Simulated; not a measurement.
# CaAu5: properties at the relaxed cell, part 2 of 3

Aim: for CaAu5, relax it again with other functionals.

DFT PBE, scalar-relativistic, plane waves, PAW. Steps at another level of theory say so in their titles or inputs.

**3. Variant: basis.precision f64, mp_grid.shift [0.5, 0.5, 0.5], eigensolver.kind davidson**

The COD entry's cell or inner coordinates are ideal or old and differ from later refinements, so a difference from it is no clean test against experiment.

Contents of input.yaml:

```yaml
crystal:
  lattice:
    - [0.0, 3.8595301825, 3.8595301825]
    - [3.8595301825, 0.0, 3.8595301825]
    - [3.8595301825, 3.8595301825, 0.0]
  atoms:
    - { symbol: Ca, position: [0.0, 0.0, 0.0] }
    - { symbol: Au, position: [0.75, 0.75, 0.75] }
    - { symbol: Au, position: [0.3753171075, 0.8740486775, 0.3753171075] }
    - { symbol: Au, position: [0.3753171075, 0.3753171075, 0.8740486775] }
    - { symbol: Au, position: [0.3753171075, 0.3753171075, 0.3753171075] }
    - { symbol: Au, position: [0.8740486775, 0.3753171075, 0.3753171075] }
basis:
  ecutwfc: 420
  precision: f64
kpoints:
  mp_grid: { grid: [8, 8, 8], shift: [0.5, 0.5, 0.5] }
hamiltonian:
  xc: pbesol
scf:
  occupations: { method: gaussian, width: 0.1 }
  eigensolver: { kind: davidson }
output:
  forces: true
  eigenvalues: true
  stress: true
```

The run is started by

```console
> dft run input.yaml --threads 1 --pin off --max-ram 2560MiB --backend cpu --events-out ev --progress --plain --runs-dir out
```

What it wrote, shortened:

```text
Warning: crystal.symmetry: narrowed to the stabiliser of the k-point mesh — unitary ops 24 → 6; excluded 18 operations that carry a point of the 8×8×8 mesh (shift [0.5, 0.5, 0.5]) off the mesh (the run samples exactly the mesh kpoints.mp_grid names, as under crystal.symmetry.detect: [...]
Warning: RAYON_NUM_THREADS=1 ignored (pool sized by the plan → 1); use --threads N
[...]
Pseudopotentials: kind: paw
Pseudopotential: Ca, paw, valence charge 10, recommended cutoff 420 eV (normal), Ca.paw
Pseudopotential: Au, paw, valence charge 19, recommended cutoff 420 eV (normal), Au.paw
[...]
Fermi energy:    17.180874 eV
[...]
--- Forces (eV/Å), atoms counted from 1 ---
  atom   1  Ca    -0.00099275    -0.00099275    -0.00099275
  atom   2  Au    -0.00870038    -0.00870038    -0.00870038
  atom   3  Au     0.00230877     0.00663034     0.00230877
  atom   4  Au     0.00230877     0.00230877     0.00663034
  atom   5  Au    -0.00152494    -0.00152494    -0.00152494
  atom   6  Au     0.00663034     0.00230877     0.00230877
[...]
--- Stress (GPa, compression-positive) ---
        0.083779       0.122790       0.122790
        0.122790       0.083779       0.122790
        0.122790       0.122790       0.083779
  P = ⅓ Tr σ = 0.0838 GPa (0.838 kbar)
--- Band table (eV; the first three rows and the last of 60) ---
[...]
```

Wall time 77 s (1 thread of Arm Neoverse V1, shared host); peak memory 0.48 GiB.

| run | ending | energy change | pressure (GPa) | gap (eV) | force (eV/Å) | cycles | time |
| --- | --- | --- | --- | --- | --- | --- | --- |
| step 2 | converged | 0 | 0.0 | 0.00 | 0.00 | - | 2.6 min |
| variant | converged | -0.3 meV/atom | 0.1 | 0.00 | 0.02 | 7 | 77 s |

Changing the arithmetic precision, k-point mesh and solver hardly moves the energy: -0.3 meV/atom.

(Continued in part 3 of 3.)
